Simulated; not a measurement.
# AlInSb2: Se on a Sb site

Aim: put Se on a Sb site into a supercell of AlInSb2 (P-4m2 host), relax it, and see where its spin, its levels and any extra charge sit.

Method: DFT PBE, scalar-relativistic, plane waves, PAW.

## (1) Starting point

It takes space group P-4m2 (No. 115, tetragonal). The conventional cell has a = 4.506 Å, b = 4.506 Å, c = 6.349 Å, α = 90.00°, β = 90.00°, γ = 90.00°. Around Al (site symmetry -4m2) lie 4 Sb at 2.70 Å. In (site symmetry -4m2) is surrounded by 4 Sb at 2.82 Å. Around Sb (site symmetry 2mm) lie 2 Al at 2.70 Å and 2 In at 2.82 Å.

Structure file:

```cif
data_structure
_symmetry_space_group_name_H-M 'P 1'
_symmetry_Int_Tables_number 1
_cell_length_a 12.7454
_cell_length_b 12.7454
_cell_length_c 15.5709
_cell_angle_alpha 114.159
_cell_angle_beta 114.159
_cell_angle_gamma 90.000
_cell_volume 2062.66
loop_
_atom_site_label
_atom_site_type_symbol
_atom_site_fract_x
_atom_site_fract_y
_atom_site_fract_z
_atom_site_occupancy
Al1 Al 0.00000 0.00000 0.00000 1
Al2 Al 0.00000 0.00000 0.50000 1
Al3 Al 0.00000 0.50000 0.50000 1
Al4 Al 0.50000 0.00000 0.00000 1
Al5 Al 0.75000 0.25000 0.50000 1
Al6 Al 0.00000 0.50000 0.00000 1
Al7 Al 0.50000 0.00000 0.50000 1
Al8 Al 0.75000 0.25000 0.00000 1
Al9 Al 0.50000 0.50000 0.50000 1
Al10 Al 0.75000 0.75000 0.00000 1
Al11 Al 0.25000 0.25000 0.50000 1
Al12 Al 0.50000 0.50000 0.00000 1
Al13 Al 0.75000 0.75000 0.50000 1
Al14 Al 0.25000 0.25000 0.00000 1
Al15 Al 0.25000 0.75000 0.00000 1
Al16 Al 0.25000 0.75000 0.50000 1
In1 In 0.87500 0.12500 0.25000 1
In2 In 0.87500 0.12500 0.75000 1
In3 In 0.87500 0.62500 0.75000 1
In4 In 0.37500 0.12500 0.25000 1
In5 In 0.62500 0.37500 0.75000 1
In6 In 0.87500 0.62500 0.25000 1
In7 In 0.37500 0.12500 0.75000 1
In8 In 0.62500 0.37500 0.25000 1
In9 In 0.37500 0.62500 0.75000 1
In10 In 0.62500 0.87500 0.25000 1
In11 In 0.12500 0.37500 0.75000 1
In12 In 0.37500 0.62500 0.25000 1
In13 In 0.62500 0.87500 0.75000 1
In14 In 0.12500 0.37500 0.25000 1
In15 In 0.12500 0.87500 0.25000 1
In16 In 0.12500 0.87500 0.75000 1
Sb1 Sb 0.93334 0.43334 0.61668 1
Sb2 Sb 0.68334 0.18334 0.61668 1
Sb3 Sb 0.93334 0.43334 0.11668 1
Sb4 Sb 0.68334 0.18334 0.11668 1
Sb5 Sb 0.93334 0.93334 0.11668 1
Sb6 Sb 0.43334 0.43334 0.61668 1
Sb7 Sb 0.68334 0.68334 0.11668 1
Sb8 Sb 0.93334 0.93334 0.61668 1
Sb9 Sb 0.18334 0.18334 0.61668 1
Sb10 Sb 0.43334 0.43334 0.11668 1
Sb11 Sb 0.68334 0.68334 0.61668 1
Sb12 Sb 0.18334 0.18334 0.11668 1
Sb13 Sb 0.43334 0.93334 0.11668 1
Sb14 Sb 0.18334 0.68334 0.11668 1
Sb15 Sb 0.43334 0.93334 0.61668 1
Sb16 Sb 0.18334 0.68334 0.61668 1
Sb17 Sb 0.81666 0.06666 0.38332 1
Sb18 Sb 0.81666 0.06666 0.88332 1
Sb19 Sb 0.56666 0.31666 0.38332 1
Sb20 Sb 0.81666 0.56666 0.88332 1
Sb21 Sb 0.31666 0.06666 0.38332 1
Sb22 Sb 0.56666 0.31666 0.88332 1
Sb23 Sb 0.81666 0.56666 0.38332 1
Sb24 Sb 0.31666 0.06666 0.88332 1
Sb25 Sb 0.56666 0.81666 0.88332 1
Sb26 Sb 0.06666 0.31666 0.38332 1
Sb27 Sb 0.31666 0.56666 0.88332 1
Sb28 Sb 0.56666 0.81666 0.38332 1
Sb29 Sb 0.06666 0.31666 0.88332 1
Sb30 Sb 0.31666 0.56666 0.38332 1
Sb31 Sb 0.06666 0.81666 0.88332 1
Sb32 Sb 0.06666 0.81666 0.38332 1
```

The runs take a perfect supercell of 64 atoms; the defect goes to fractional position (0.933, 0.433, 0.617).

## (2) The perfect supercell

File input.yaml:

```yaml
crystal:
  lattice:
    - [-9.012331, -9.012331, 0.0]
    - [9.012331, -9.012331, 0.0]
    - [0.0, 9.012331, 12.697646]
  atoms:
    - { symbol: Al, position: [0.0, 0.0, 0.0] }
    - { symbol: Al, position: [0.0, 0.0, 0.5] }
    - { symbol: Al, position: [0.0, 0.5, 0.5] }
    - { symbol: Al, position: [0.5, 0.0, 0.0] }
    - { symbol: Al, position: [0.75, 0.25, 0.5] }
    - { symbol: Al, position: [0.0, 0.5, 0.0] }
    - { symbol: Al, position: [0.5, 0.0, 0.5] }
    - { symbol: Al, position: [0.75, 0.25, 0.0] }
    - { symbol: Al, position: [0.5, 0.5, 0.5] }
    - { symbol: Al, position: [0.75, 0.75, 0.0] }
    - { symbol: Al, position: [0.25, 0.25, 0.5] }
    - { symbol: Al, position: [0.5, 0.5, 0.0] }
    - { symbol: Al, position: [0.75, 0.75, 0.5] }
    - { symbol: Al, position: [0.25, 0.25, 0.0] }
    - { symbol: Al, position: [0.25, 0.75, 0.0] }
    - { symbol: Al, position: [0.25, 0.75, 0.5] }
    - { symbol: In, position: [0.875, 0.125, 0.25] }
    - { symbol: In, position: [0.875, 0.125, 0.75] }
    - { symbol: In, position: [0.875, 0.625, 0.75] }
    - { symbol: In, position: [0.375, 0.125, 0.25] }
    - { symbol: In, position: [0.625, 0.375, 0.75] }
    - { symbol: In, position: [0.875, 0.625, 0.25] }
    - { symbol: In, position: [0.375, 0.125, 0.75] }
    - { symbol: In, position: [0.625, 0.375, 0.25] }
    - { symbol: In, position: [0.375, 0.625, 0.75] }
    - { symbol: In, position: [0.625, 0.875, 0.25] }
    - { symbol: In, position: [0.125, 0.375, 0.75] }
    - { symbol: In, position: [0.375, 0.625, 0.25] }
    - { symbol: In, position: [0.625, 0.875, 0.75] }
    - { symbol: In, position: [0.125, 0.375, 0.25] }
    - { symbol: In, position: [0.125, 0.875, 0.25] }
    - { symbol: In, position: [0.125, 0.875, 0.75] }
    - { symbol: Sb, position: [0.933341, 0.433341, 0.616682] }
    - { symbol: Sb, position: [0.683341, 0.183341, 0.616682] }
    - { symbol: Sb, position: [0.933341, 0.433341, 0.116682] }
    - { symbol: Sb, position: [0.683341, 0.183341, 0.116682] }
    - { symbol: Sb, position: [0.933341, 0.933341, 0.116682] }
    - { symbol: Sb, position: [0.433341, 0.433341, 0.616682] }
    - { symbol: Sb, position: [0.683341, 0.683341, 0.116682] }
    - { symbol: Sb, position: [0.933341, 0.933341, 0.616682] }
    - { symbol: Sb, position: [0.183341, 0.183341, 0.616682] }
    - { symbol: Sb, position: [0.433341, 0.433341, 0.116682] }
    - { symbol: Sb, position: [0.683341, 0.683341, 0.616682] }
    - { symbol: Sb, position: [0.183341, 0.183341, 0.116682] }
    - { symbol: Sb, position: [0.433341, 0.933341, 0.116682] }
    - { symbol: Sb, position: [0.183341, 0.683341, 0.116682] }
    - { symbol: Sb, position: [0.433341, 0.933341, 0.616682] }
    - { symbol: Sb, position: [0.183341, 0.683341, 0.616682] }
    - { symbol: Sb, position: [0.816659, 0.066659, 0.383318] }
    - { symbol: Sb, position: [0.816659, 0.066659, 0.883318] }
    - { symbol: Sb, position: [0.566659, 0.316659, 0.383318] }
    - { symbol: Sb, position: [0.816659, 0.566659, 0.883318] }
    - { symbol: Sb, position: [0.316659, 0.066659, 0.383318] }
    - { symbol: Sb, position: [0.566659, 0.316659, 0.883318] }
    - { symbol: Sb, position: [0.816659, 0.566659, 0.383318] }
    - { symbol: Sb, position: [0.316659, 0.066659, 0.883318] }
    - { symbol: Sb, position: [0.566659, 0.816659, 0.883318] }
    - { symbol: Sb, position: [0.066659, 0.316659, 0.383318] }
    - { symbol: Sb, position: [0.316659, 0.566659, 0.883318] }
    - { symbol: Sb, position: [0.566659, 0.816659, 0.383318] }
    - { symbol: Sb, position: [0.066659, 0.316659, 0.883318] }
    - { symbol: Sb, position: [0.316659, 0.566659, 0.383318] }
    - { symbol: Sb, position: [0.066659, 0.816659, 0.883318] }
    - { symbol: Sb, position: [0.066659, 0.816659, 0.383318] }
basis:
  ecutwfc: 420
  fft_grid_basis: typed
kpoints:
  mp_grid: { grid: [1, 1, 1] }
hamiltonian:
  xc: pbe
  pseudopotentials: { kind: paw }
scf:
  occupations: { method: gaussian, width: 0.05 }
output:
  forces: true
  stress: false
  eigenvalues: true
  bader: false
  write_density: true
  volumetric_format: npy
```

Launch:

```
$ dft run input.yaml --threads 8 --pin off --max-ram 16384MiB --backend cpu --events-out ev --progress --plain --runs-dir out
```

Standard output, shortened:

```text
Warning: RAYON_NUM_THREADS=8 ignored (pool sized by the plan → 8); use --threads N
[...]
Pseudopotentials: kind: paw
Pseudopotential: Al, paw, valence charge 3, recommended cutoff 420 eV (normal), Al.paw
Pseudopotential: In, paw, valence charge 13, recommended cutoff 420 eV (normal), In.paw
Pseudopotential: Sb, paw, valence charge 15, recommended cutoff 420 eV (normal), Sb.paw
Functional definition: PBE
[...]
Crystal: 64 atoms, lattice volume = 2062.659 Å³
Basis set: ecut = 420 eV, 40335 PW (Γ), exchange–correlation on 180×180×216 points (8 copies of the dense FFT grid, shifted against one another)
Bands: 442, of which v1, the nominal top of the filled ones, is band 368 counted from 1 (367 counted from 0)
[...]
SCF iter   8: F=-305674.796917 eV  HF=-305674.796917 eV  |F-HF|=2.69e-8  |Δ(HF+E_count)|=   4.09e-7  Δρ=7.40e-7  dr2=2.01e-8  ethr=1.36e-11  ⟨swp⟩=11.0  Hψ=1848  notcnv=0
[...]
SCF converged after 8 iterations
Free energy (F): -305674.796917 eV
[...]
E sigma→0 (E₀):  -305674.796917 eV
Fermi energy:    6.827723 eV
[...]
--- Forces (eV/Å), atoms counted from 1 ---
  atom   1  Al     0.00000000     0.00000000    -0.00000000
  atom   2  Al     0.00000000     0.00000000     0.00000000
  atom   3  Al    -0.00000000     0.00000000     0.00000000
  atom   4  Al     0.00000000     0.00000000    -0.00000000
  atom   5  Al    -0.00000000    -0.00000000     0.00000000
  atom   6  Al     0.00000000     0.00000000     0.00000000
  atom   7  Al     0.00000000     0.00000000     0.00000000
  atom   8  Al     0.00000000    -0.00000000     0.00000000
[...]
--- Band table (eV) ---
[...]
```

Run time: 12 s. Hardware: 8 threads of Arm Neoverse V2, shared host; peak memory 2.8 GiB.

## (3) Relaxing the defect cell


input.yaml, as its differences from that of step 2:

```diff
@@ -8,5 +8,5 @@
     - { symbol: Al, position: [0.0, 0.0, 0.5] }
-    - { symbol: Al, position: [0.0, 0.5, 0.5] }
+    - { symbol: Al, position: [-0.0050722599, 0.5005023191, 0.5016906313], spin: 0.5 }
     - { symbol: Al, position: [0.5, 0.0, 0.0] }
-    - { symbol: Al, position: [0.75, 0.25, 0.5] }
+    - { symbol: Al, position: [0.7482418431, 0.248673912, 0.4959406017], spin: 0.5 }
     - { symbol: Al, position: [0.0, 0.5, 0.0] }
@@ -24,3 +24,3 @@
     - { symbol: In, position: [0.875, 0.125, 0.75] }
-    - { symbol: In, position: [0.875, 0.625, 0.75] }
+    - { symbol: In, position: [0.8756745382, 0.6219286208, 0.7503264967], spin: 0.5 }
     - { symbol: In, position: [0.375, 0.125, 0.25] }
@@ -32,3 +32,3 @@
     - { symbol: In, position: [0.625, 0.875, 0.25] }
-    - { symbol: In, position: [0.125, 0.375, 0.75] }
+    - { symbol: In, position: [0.1224903098, 0.3678595059, 0.7462147954], spin: 0.5 }
     - { symbol: In, position: [0.375, 0.625, 0.25] }
@@ -38,3 +38,3 @@
     - { symbol: In, position: [0.125, 0.875, 0.75] }
-    - { symbol: Sb, position: [0.933341, 0.433341, 0.616682] }
+    - { symbol: Se, position: [0.9320999613, 0.4306360709, 0.6145246052], spin: 0.5 }
     - { symbol: Sb, position: [0.683341, 0.183341, 0.616682] }
@@ -70,2 +70,4 @@
     - { symbol: Sb, position: [0.066659, 0.816659, 0.383318] }
+magnetization:
+  spin_polarized: true
 basis:
@@ -83,5 +85,10 @@
   stress: false
-  eigenvalues: true
+  eigenvalues: false
   bader: false
-  write_density: true
+  write_density: false
   volumetric_format: npy
+  populations: true
+relax:
+  adjacent_minimum: "off"
+  max_steps: 30
+  f_tol: 0.05
```

Launch:

```
$ dft run input.yaml --threads 8 --pin off --max-ram 16384MiB --backend cpu --events-out ev --progress --plain --runs-dir out
```

Standard output:

```text
settings of this run that can trade accuracy for cost: output.eigenvalues: false. Do not mix this run's numbers with those of runs without the same settings; the input reference describes each key
Warning: RAYON_NUM_THREADS=8 ignored (pool sized by the plan → 8); use --threads N
Engine: dft, aarch64-unknown-linux-gnu
[... 3 set-up lines as earlier in the session ...]
Pseudopotential: Se, paw, valence charge 16, recommended cutoff 420 eV (normal), Se.paw
[... 2 set-up lines as earlier in the session ...]
  parameter kappa = 0.804
  parameter beta = 0.06672455060314922
  exchange = pbe_x(kappa = kappa, mu = beta*pi^2/3)
  correlation = pbe_c(beta = beta)
Crystal: 64 atoms, lattice volume = 2062.659 Å³
Basis set: ecut = 420 eV, 40335 PW (Γ), exchange–correlation on 180×180×216 points (8 copies of the dense FFT grid, shifted against one another)
Bands: 444, of which v1, the nominal top of the filled ones, is band 369 counted from 1 (368 counted from 0)
Symmetry: 1 space group operations
Space group: P1 (ITA 1), of the structure as read, at distance tolerance 1.3e-4 Å
Magnetic group: BNS 1.1 (UNI 1), of the structure as read, at distance tolerance 1.3e-4 Å
k-points: 1
Non-local potential: Al, projectors of the file, l = 0: 2, l = 1: 2, l = 2: 1
Non-local potential: In, projectors of the file, l = 0: 2, l = 1: 2, l = 2: 2, l = 3: 2
Non-local potential: Se, projectors of the file, l = 0: 2, l = 1: 2, l = 2: 3, l = 3: 1
Non-local potential: Sb, projectors of the file, l = 0: 2, l = 1: 2, l = 2: 2, l = 3: 2
PAW form: soft (Blöchl's): semilocal exchange-correlation on the pseudo side does not see the compensation charge
PAW one-centre angular grid: Al, 110 points (default); XC on 64 Gauss nodes
PAW one-centre angular grid: In, 590 points (default); XC on 64 Gauss nodes
PAW one-centre angular grid: Se, 590 points (default); XC on 64 Gauss nodes
PAW one-centre angular grid: Sb, 590 points (default); XC on 64 Gauss nodes
Initial density: superposition of atomic densities (chi_scale 0.1, normalization cell, long waves kept (reshape's long-wave potential 0.34 eV rms))
Starting moments: Σ|m| = 2.5 μB on 5 of 64 sites
Initial wavefunctions: pseudopotential atomic-orbital guess
Functional: x = pbe(κ = 0.804, μ = 0.2195149727645171), c = pbe(β = 0.06672455060314922)
SCF iter   1: F=—  HF=-304668.951319 eV  |F-HF|=—  |Δ(HF+E_count)|=         —  Δρ=1.66e-2 (↑1.66e-2 ↓1.49e-2)  dr2=5.88e1  dr2_m=6.52e-1  M=0.862 μB ∫|m|=0.997 μB  β_m=0.30  ethr=3.10e-3  ⟨swp⟩=7.5  Hψ=3865  notcnv=0  defer=22
preconditioner: auto → Resta (q_TF=auto, 2.298 Å⁻¹)  ε∞=3.3  [insulator: Δε(μ)=0.049 eV  Ē_g=10.972 eV  σ=0.050 eV  W_gap=0.51  n_scr=436 (ndim 8)  ℏωp=16.7 eV  f_vac=0.000  D(μ)=21.70/eV (n_scr^D=92)  ε∞_Penn≈3.3]
spin=Collinear: Resta preconditioning applied to the charge; magnetization (m = ρ↑ − ρ↓) channel mixes plain (no charge-response kernel on spin).
SCF iter   2: F=—  HF=-304661.955172 eV  |F-HF|=—  |Δ(HF+E_count)|=    7.00e0  Δρ=1.13e-2 (↑1.13e-2 ↓1.02e-2)  dr2=1.17e1  dr2_m=3.37e-1  M=0.379 μB ∫|m|=0.536 μB  β_m=0.30  ethr=3.10e-3  ⟨swp⟩=2.5  Hψ=1902  notcnv=0  defer=140
preconditioner: auto → Kerker (q_TF=auto, 2.298 Å⁻¹)  [metal: Δε(μ)=0.035 eV  Ē_g=11.126 eV  σ=0.050 eV  W_gap=0.38  n_scr=436 (ndim 8)  ℏωp=16.7 eV  f_vac=0.001  D(μ)=19.97/eV (n_scr^D=68)]
spin=Collinear: Kerker preconditioning applied to the charge; magnetization (m = ρ↑ − ρ↓) channel mixes plain (no charge-response kernel on spin).
SCF iter   3: F=—  HF=-304660.517930 eV  |F-HF|=—  |Δ(HF+E_count)|=    1.44e0  Δρ=7.26e-3 (↑7.26e-3 ↓6.97e-3)  dr2=4.48e0  dr2_m=1.66e-1  M=0.455 μB ∫|m|=0.589 μB  β_m=0.30  ethr=1.58e-3  ⟨swp⟩=4.0  Hψ=1030  notcnv=0  defer=140
[... 154 lines left out ...]
    - { symbol: Sb, position: [0.1816549110452072, 0.18297244687496456, 0.614837133531886] }
    - { symbol: Sb, position: [0.4317340509929846, 0.4331399597141125, 0.11514966439712539] }
    - { symbol: Sb, position: [0.68290306059371, 0.6815460883442106, 0.6146907030006854] }
    - { symbol: Sb, position: [0.18315282971991564, 0.18306704404093482, 0.11661469126479451] }
    - { symbol: Sb, position: [0.43375856098939103, 0.9334820526532193, 0.11675913399170107] }
    - { symbol: Sb, position: [0.18285229864174957, 0.6828042303884899, 0.11581236915344031] }
    - { symbol: Sb, position: [0.4323467034551777, 0.9324144491904736, 0.6151603956467881] }
    - { symbol: Sb, position: [0.17991458777836267, 0.6797832233773291, 0.6154355540583548] }
    - { symbol: Sb, position: [0.8187646123089968, 0.07032191096307416, 0.38564256336685276] }
    - { symbol: Sb, position: [0.8171810673249129, 0.06634339292080682, 0.8841736655209641] }
    - { symbol: Sb, position: [0.5702603564985238, 0.31845377463659685, 0.3855653180356802] }
    - { symbol: Sb, position: [0.8167339517689919, 0.5644491752967059, 0.8825957664709498] }
    - { symbol: Sb, position: [0.3174211870972396, 0.06705442242195857, 0.38402236913190846] }
    - { symbol: Sb, position: [0.5666061240621528, 0.3172122425203102, 0.8842846512534158] }
    - { symbol: Sb, position: [0.8168958944706136, 0.5649459662788431, 0.38570870444248073] }
    - { symbol: Sb, position: [0.31678098282366823, 0.06769480655597926, 0.8844244775188868] }
    - { symbol: Sb, position: [0.5676055795666203, 0.8168283168443009, 0.8843403085665332] }
    - { symbol: Sb, position: [0.06512092309948017, 0.3167527983358358, 0.3856851648178493] }
    - { symbol: Sb, position: [0.31565064197541415, 0.5679820467506014, 0.8826338406236539] }
    - { symbol: Sb, position: [0.56713966293558, 0.8175279509824878, 0.38413706988341156] }
    - { symbol: Sb, position: [0.06431575486306695, 0.3167797231140441, 0.8825822135813234] }
    - { symbol: Sb, position: [0.31641040952386784, 0.5666728724958483, 0.3840371950748776] }
    - { symbol: Sb, position: [0.068116671578489, 0.8156483077590556, 0.8826096760113046] }
    - { symbol: Sb, position: [0.0666017544919763, 0.8162258562755199, 0.383970138669766] }
--- Löwdin populations: 64 sites ---
  site symbol       q [e]    m [muB]
     0     Al      2.9523    -0.0000
     1     Al      2.9462    -0.0000
     2     Al      2.8483    -0.0000
     3     Al      2.9453    -0.0000
     4     Al      2.8482    -0.0000
     5     Al      2.9487    -0.0000
     6     Al      2.9483    -0.0000
     7     Al      2.9453    -0.0000
     8     Al      2.9461    -0.0000
     9     Al      2.9522    -0.0000
    10     Al      2.9462    -0.0000
    11     Al      2.9523    -0.0000
    12     Al      2.9461    -0.0000
    13     Al      2.9522    -0.0000
    14     Al      2.9487    -0.0000
    15     Al      2.9484    -0.0000
    16     In     13.0262    -0.0000
    17     In     13.0278    -0.0000
    18     In     12.9368    -0.0000
    19     In     13.0333    -0.0000
    20     In     13.0278    -0.0000
    21     In     13.0333    -0.0000
    22     In     13.0386    -0.0000
    23     In     13.0262    -0.0000
    24     In     13.0278    -0.0000
    25     In     13.0333    -0.0000
    26     In     12.9369    -0.0000
    27     In     13.0244    -0.0000
    28     In     13.0386    -0.0000
    29     In     13.0333    -0.0000
    30     In     13.0244    -0.0000
    31     In     13.0278    -0.0000
    32     Se     16.1865    -0.0000
    33     Sb     14.9726     0.0000
    34     Sb     14.9677    -0.0000
    35     Sb     14.9682     0.0000
    36     Sb     14.9662     0.0000
    37     Sb     14.9691     0.0000
    38     Sb     14.9733    -0.0000
    39     Sb     14.9691     0.0000
    40     Sb     14.9612    -0.0000
    41     Sb     14.9661     0.0000
    42     Sb     14.9611    -0.0000
    43     Sb     14.9734    -0.0000
    44     Sb     14.9677    -0.0000
    45     Sb     14.9704     0.0000
    46     Sb     14.9699    -0.0000
    47     Sb     14.9725     0.0000
    48     Sb     14.9712    -0.0000
    49     Sb     14.9669    -0.0000
    50     Sb     14.9712    -0.0000
    51     Sb     14.9685    -0.0000
    52     Sb     14.9681    -0.0000
    53     Sb     14.9669    -0.0000
    54     Sb     14.9714    -0.0000
    55     Sb     14.9669    -0.0000
    56     Sb     14.9668    -0.0000
    57     Sb     14.9713    -0.0000
    58     Sb     14.9683    -0.0000
    59     Sb     14.9681    -0.0000
    60     Sb     14.9684    -0.0000
    61     Sb     14.9681    -0.0000
    62     Sb     14.9683    -0.0000
    63     Sb     14.9681    -0.0000
  spilling = 0.002057 (of n_electrons = 737.000000)
settings of this run that can trade accuracy for cost: output.eigenvalues: false. Do not mix this run's numbers with those of runs without the same settings; the input reference describes each key
```

It took 1.8 min on 8 threads of Arm Neoverse V2, shared host; peak memory 4.9 GiB.

```
step  energy from step 1 (eV)  largest force component (eV/Å)
   1                    0.000                           0.405
   2                    0.116                           0.735
   3                   -0.111                           0.059
   4                   -0.114                           0.022
```

(Continued in part 2 of 3.)
